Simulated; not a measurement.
**FeMe2 (C₂H₆Fe) (quintet): a spread of methods and bases**

Aim: run FeMe2 (C₂H₆Fe) (quintet) under a spread of inputs, and see what each costs and gives.

The runs use an electronic-structure code, Gaussian basis; the settings change from run to run.

2 further runs of the same task are left out: 1 for a known fault of the program, 1 that didn't finish.

**1. The geometry**

The structure was relaxed beforehand with PBE0-D4 in a triple-zeta def2 set.

9 atoms, charge 0, spin multiplicity 5.

Atoms are counted from 1 here; the program's logs count them from 0.

Bond lengths: Fe1–C2 2.028 Å, Fe1–C6 2.028 Å, C2–H3 1.096 Å, C2–H4 1.096 Å, C2–H5 1.097 Å, C6–H7 1.097 Å, C6–H8 1.096 Å, C6–H9 1.096 Å. Angles: C2–Fe1–C6 173.8°, Fe1–C2–H3 111.3°, Fe1–C2–H4 112.2°, Fe1–C2–H5 112.0°, H3–C2–H4 107.0°, H3–C2–H5 107.0°, H4–C2–H5 107.0°, Fe1–C6–H7 111.7°, Fe1–C6–H8 112.4°, Fe1–C6–H9 111.5°, H7–C6–H8 107.0°, H7–C6–H9 107.0°, H8–C6–H9 107.0°.

Geometry (Å):

```xyz
9
charge 0, multiplicity 5
Fe    0.0584   -0.0983    0.0001
C     0.0028   -0.0021    2.0253
H    -0.1195    1.0306    2.3719
H     0.9210   -0.3870    2.4845
H    -0.8302   -0.5808    2.4421
C     0.0022   -0.0066   -2.0253
H    -0.9639   -0.3442   -2.4198
H     0.7738   -0.6291   -2.4931
H     0.1555    1.0174   -2.3858
```

**2. wB97/STO-3G**

File in.yaml:

```yaml
crystal:
  periodic: [false, false, false]
  atoms:
    - {symbol: Fe, position_ang: [0.058387, -0.098331, 0.000109]}
    - {symbol: C, position_ang: [0.002842, -0.002061, 2.025331]}
    - {symbol: H, position_ang: [-0.119544, 1.030644, 2.371946]}
    - {symbol: H, position_ang: [0.920968, -0.387027, 2.484474]}
    - {symbol: H, position_ang: [-0.830239, -0.580826, 2.442121]}
    - {symbol: C, position_ang: [0.002176, -0.006555, -2.025317]}
    - {symbol: H, position_ang: [-0.963890, -0.344166, -2.419783]}
    - {symbol: H, position_ang: [0.773797, -0.629058, -2.493115]}
    - {symbol: H, position_ang: [0.155502, 1.017380, -2.385755]}
basis:
  gaussian: {orbitals: STO-3G}
magnetization: {spin_polarized: true, initial_magnetization: 4}
hamiltonian: {xc: {name: wB97}}
output: {forces: true}
```

Started as:

```
dft run in.yaml --threads 4 --pin off --events-out ev --progress --plain --max-ram 3916MiB
```

What it wrote, cut to the lines that bear on the results:

```text
Functional definition: wB97
  name "wB97"
  cite "Chai & Head-Gordon, J. Chem. Phys. 128, 084106 (2008) doi:10.1063/1.2834918"
  cite "Becke, J. Chem. Phys. 107, 8554 (1997) doi:10.1063/1.475007"
[...]
  # The coefficients of nought are those of the uniform gas.
[...]
      + integral(e_c_pw_opposite_spin*poly(b97_u_opposite, 1, cos1, cos2, cos3, cos4))
465 factors; integrals over basis functions are off by at most 1.2e-3 eV
166 factors; integrals over basis functions are off by at most 3.2e-5 eV
[...]
mean field -36162.06865427 eV, -1328.9315115138 hartree, gradient 1.4e-5 eV, S^2 6.154380; 4 other end points of the search recorded, 0 dependent functions left out
[...]
reference -36162.06864755 eV, -1328.9315112668 hartree; 24, 20 occupied and 10, 14 virtual orbitals, 465 factors
Total energy: -36162.06864755 eV, -1328.9315112668 hartree
Atom 0 at     0.058387    -0.098331     0.000109 Å, force     0.009393    -0.018288    -0.000028 eV/Å
Atom 1 at     0.002842    -0.002061     2.025331 Å, force     0.003670    -0.025728    -2.876285 eV/Å
Atom 2 at    -0.119544     1.030644     2.371946 Å, force    -0.002255    -0.018400     0.091367 eV/Å
Atom 3 at     0.920968    -0.387027     2.484474 Å, force    -0.050532     0.018379    -0.076326 eV/Å
Atom 4 at    -0.830239    -0.580826     2.442121 Å, force     0.045780     0.034095    -0.020235 eV/Å
Atom 5 at     0.002176    -0.006555    -2.025317 Å, force    -0.002349    -0.017396     2.875741 eV/Å
Atom 6 at    -0.963890    -0.344166    -2.419783 Å, force     0.050592     0.023346    -0.013266 eV/Å
Atom 7 at     0.773797    -0.629058    -2.493115 Å, force    -0.041726     0.029139     0.089414 eV/Å
Atom 8 at     0.155502     1.017380    -2.385755 Å, force    -0.012572    -0.025146    -0.070381 eV/Å
Dipole moment:    -0.047446     0.078862    -0.000075 e Å
```

Wall time 2.5 s (4 threads of Arm Neoverse V2, shared host).

Largest force 2.876 eV/Å, dipole 0.44 D, ⟨S²⟩ 6.154. The spin excess of 0.15 shows a contaminated determinant.

**3. RPBE/def2-TZVP**

Set apart from the defaults: a point charge of 0.50 e beside it, D3(BJ) dispersion.

Edit in.yaml of step 2 so:

```diff
@@ -13,5 +13,6 @@
 basis:
-  gaussian: {orbitals: STO-3G}
+  gaussian: {orbitals: def2-TZVP, point_charges: [{charge: 0.50, position_ang: [5.404, 0.163, 0.705]}]}
 magnetization: {spin_polarized: true, initial_magnetization: 4}
-hamiltonian: {xc: {name: wB97}}
+hamiltonian: {xc: {name: RPBE}, dispersion: d3bj}
+scf: {omitted_lower_state_checks: [starts]}
 output: {forces: true}
```

Launched as before.

What it wrote, cut to the lines that bear on the results:

```text
Functional definition: RPBE
  name "RPBE"
  cite "Hammer, Hansen & Nørskov, Phys. Rev. B 59, 7413 (1999) doi:10.1103/PhysRevB.59.7413"
  cite "Perdew, Burke & Ernzerhof, Phys. Rev. Lett. 77, 3865 (1996) doi:10.1103/PhysRevLett.77.3865"
[...]
1060 factors; their error is unknown
[...]
mean field -36558.21936991 eV, -1343.4897817932 hartree, gradient 7.2e-10 eV, S^2 6.014527; 0 other end points of the search recorded, 0 dependent functions left out
[...]
reference -36558.21942343 eV, -1343.4897837598 hartree; 24, 20 occupied and 119, 123 virtual orbitals, 1060 factors
Total energy: -36559.04633940 eV, -1343.5201723613 hartree
Atom 0 at     0.058387    -0.098331     0.000109 Å, force    -0.057107    -0.214218    -0.059558 eV/Å
Atom 1 at     0.002842    -0.002061     2.025331 Å, force     0.007711     0.126606    -0.279643 eV/Å
Atom 2 at    -0.119544     1.030644     2.371946 Å, force    -0.036834     0.237280     0.054823 eV/Å
Atom 3 at     0.920968    -0.387027     2.484474 Å, force     0.236342    -0.120880     0.074934 eV/Å
Atom 4 at    -0.830239    -0.580826     2.442121 Å, force    -0.175607    -0.136182     0.007658 eV/Å
Atom 5 at     0.002176    -0.006555    -2.025317 Å, force     0.007961     0.119286     0.300014 eV/Å
Atom 6 at    -0.963890    -0.344166    -2.419783 Å, force    -0.210260    -0.076138    -0.002179 eV/Å
Atom 7 at     0.773797    -0.629058    -2.493115 Å, force     0.197959    -0.179267    -0.047491 eV/Å
Atom 8 at     0.155502     1.017380    -2.385755 Å, force     0.022045     0.240536    -0.053954 eV/Å
Dipole moment:    -0.071150    -0.046071    -0.022731 e Å
Checks for a lower state left out: starts
```

Run time: 15 s. Hardware: 4 threads of Arm Neoverse V2, shared host.

Largest force 0.323 eV/Å, dipole 0.42 D, ⟨S²⟩ 6.015.

**4. CCSDT/STO-3G**

Options: atoms shaken by 0.03 Å, 4 DIIS vectors.

File in.yaml:

```yaml
crystal:
  periodic: [false, false, false]
  atoms:
    - {symbol: Fe, position_ang: [0.009798, -0.110758, -0.005178]}
    - {symbol: C, position_ang: [0.012387, -0.047671, 2.049783]}
    - {symbol: H, position_ang: [-0.128817, 1.035252, 2.362666]}
    - {symbol: H, position_ang: [0.956635, -0.380945, 2.443418]}
    - {symbol: H, position_ang: [-0.817062, -0.534637, 2.453121]}
    - {symbol: C, position_ang: [0.054856, -0.041577, -1.988471]}
    - {symbol: H, position_ang: [-0.985853, -0.378583, -2.462902]}
    - {symbol: H, position_ang: [0.831259, -0.613140, -2.508772]}
    - {symbol: H, position_ang: [0.160436, 0.975202, -2.359775]}
basis:
  gaussian: {orbitals: STO-3G}
magnetization: {spin_polarized: true, initial_magnetization: 4}
hamiltonian: {xc: {name: HF}}
correlation: {method: ccsdt, diis_vectors: 4}
scf: {omitted_lower_state_checks: [starts]}
```

Launched as before.

What it wrote, cut to the lines that bear on the results:

```text
Functional definition: HF
  name "HF"
  cite "Fock, Z. Phys. 61, 126 (1930) doi:10.1007/BF01340294"
  parent pbe
[...]
684 factors; integrals over basis functions are off by at most 4.4e-8 eV
[...]
mean field -36117.03348113 eV, -1327.2764994269 hartree, gradient 5.1e-6 eV, S^2 6.824927; 1 other end points of the search recorded, 0 dependent functions left out
determinant -36117.03348113 eV, -1327.2764994269 hartree, with singles and doubles -36123.13372276 eV, -1327.5006791720 hartree
determinant -36116.58069395 eV, -1327.2598598048 hartree, with singles and doubles -36122.62824974 eV, -1327.4821033810 hartree
determinant -36117.03348113 eV, -1327.2764994269 hartree, with singles and doubles -36123.22774707 eV, -1327.5041345016 hartree
determinant -36116.58069395 eV, -1327.2598598048 hartree, with singles and doubles -36122.94625854 eV, -1327.4937899890 hartree
7 core orbitals not correlated: weight in the atoms' cores, before any rotation towards them, 1.000 or more for the frozen orbitals, at most 0.000 for the correlated occupied ones
reference -36117.03348113 eV, -1327.2764994269 hartree; 17, 13 occupied and 10, 14 virtual orbitals, 684 factors
second order -4.52114492 eV of doubles, -0.00000000 eV of singles
cycle   1  -5.45216288 eV  change   -9.3e-1 eV  update   8.6e-2
[...]
cycle 182  -6.38811605 eV  change   -2.9e-7 eV  update   2.9e-6
Total energy: -36123.42159718 eV, -1327.5112583616 hartree
Checks for a lower state left out: starts
```

Wall time 1.8 min (4 threads of Arm Neoverse V2, shared host).

⟨S²⟩ 6.825, T1 0.067 (high: a single determinant is a poor start). The spin excess of 0.82 shows a contaminated determinant.

**5. wB97X/STO-3G**

Set apart from the defaults: charge -1, multiplicity 2, restricted open-shell orbitals, high accuracy.

File in.yaml:

```yaml
crystal:
  periodic: [false, false, false]
  atoms:
    - {symbol: Fe, position_ang: [0.058387, -0.098331, 0.000109]}
    - {symbol: C, position_ang: [0.002842, -0.002061, 2.025331]}
    - {symbol: H, position_ang: [-0.119544, 1.030644, 2.371946]}
    - {symbol: H, position_ang: [0.920968, -0.387027, 2.484474]}
    - {symbol: H, position_ang: [-0.830239, -0.580826, 2.442121]}
    - {symbol: C, position_ang: [0.002176, -0.006555, -2.025317]}
    - {symbol: H, position_ang: [-0.963890, -0.344166, -2.419783]}
    - {symbol: H, position_ang: [0.773797, -0.629058, -2.493115]}
    - {symbol: H, position_ang: [0.155502, 1.017380, -2.385755]}
basis:
  gaussian: {orbitals: STO-3G}
total_charge: -1
magnetization: {spin_polarized: false, initial_magnetization: 1}
hamiltonian: {xc: {name: wB97X}}
accuracy: high
scf: {omitted_lower_state_checks: [starts]}
output: {forces: true}
```

The command is unchanged.

What it wrote, cut to the lines that bear on the results:

```text
Functional definition: wB97X
  name "wB97X"
  cite "Chai & Head-Gordon, J. Chem. Phys. 128, 084106 (2008) doi:10.1063/1.2834918"
  cite "Becke, J. Chem. Phys. 107, 8554 (1997) doi:10.1063/1.475007"
[...]
  # The coefficients of nought are those of the uniform gas.
[...]
      + exact_x_lr(omega)
[...]
      + integral(e_c_pw_opposite_spin*poly(b97_u_opposite, 1, cos1, cos2, cos3, cos4))
[...]
717 factors; integrals over basis functions are off by at most 1.2e-8 eV
226 factors; integrals over basis functions are off by at most 1.1e-9 eV
[...]
mean field -36151.83643169 eV, -1328.5554842697 hartree, gradient 3.0e-8 eV, S^2 0.750000; 0 other end points of the search recorded, 0 dependent functions left out
[...]
reference -36151.83642970 eV, -1328.5554841967 hartree; 23, 22 occupied and 11, 12 virtual orbitals, 717 factors
Total energy: -36151.83642970 eV, -1328.5554841967 hartree
Atom 0 at     0.058387    -0.098331     0.000109 Å, force    -0.090780     0.451838     0.002942 eV/Å
Atom 1 at     0.002842    -0.002061     2.025331 Å, force     0.102021    -0.511193    -2.810032 eV/Å
Atom 2 at    -0.119544     1.030644     2.371946 Å, force    -0.016394     0.027731     0.071756 eV/Å
Atom 3 at     0.920968    -0.387027     2.484474 Å, force    -0.083188     0.112486     0.167377 eV/Å
Atom 4 at    -0.830239    -0.580826     2.442121 Å, force     0.089193     0.125041     0.203528 eV/Å
Atom 5 at     0.002176    -0.006555    -2.025317 Å, force    -0.152024    -0.405205     2.817401 eV/Å
Atom 6 at    -0.963890    -0.344166    -2.419783 Å, force     0.147530     0.110962    -0.257143 eV/Å
Atom 7 at     0.773797    -0.629058    -2.493115 Å, force    -0.031683     0.082495    -0.109701 eV/Å
Atom 8 at     0.155502     1.017380    -2.385755 Å, force     0.035326     0.005844    -0.086128 eV/Å
Dipole moment:    -0.032362     0.064678    -0.001238 e Å
Checks for a lower state left out: starts
```

Run time: 69 s. Hardware: 4 threads of Arm Neoverse V2, shared host; peak memory 0.65 GiB.

Largest force 2.858 eV/Å.

**6. All runs side by side**

```tsv
level	charge	multiplicity	geometry	functions	energy (eV)	time
wB97/STO-3G	0	5	relaxed	34	-36162.069	2.5 s
RPBE/def2-TZVP	0	5	relaxed, point charge	143	-36559.046	15 s
CCSDT/STO-3G	0	5	shaken	34	-36123.422	1.8 min
wB97X/STO-3G	-1	2	relaxed	34	-36151.836	69 s
```

**7. What came out**

```
quantity                  value
    runs                      4
quickest     wB97/STO-3G, 2.5 s
 slowest  CCSDT/STO-3G, 1.8 min
```

What this shows: The runs differ in state or geometry as well as level, so their energies can't be set against each other. Run time spans a factor of 43, from wB97/STO-3G to CCSDT/STO-3G. The jobs differ in tasks and options as well as level. At the PBE0-D4/def2-TZVP geometry and in the same state, runs without warnings or point charges leave forces up to 2.88 eV/Å (wB97/STO-3G).
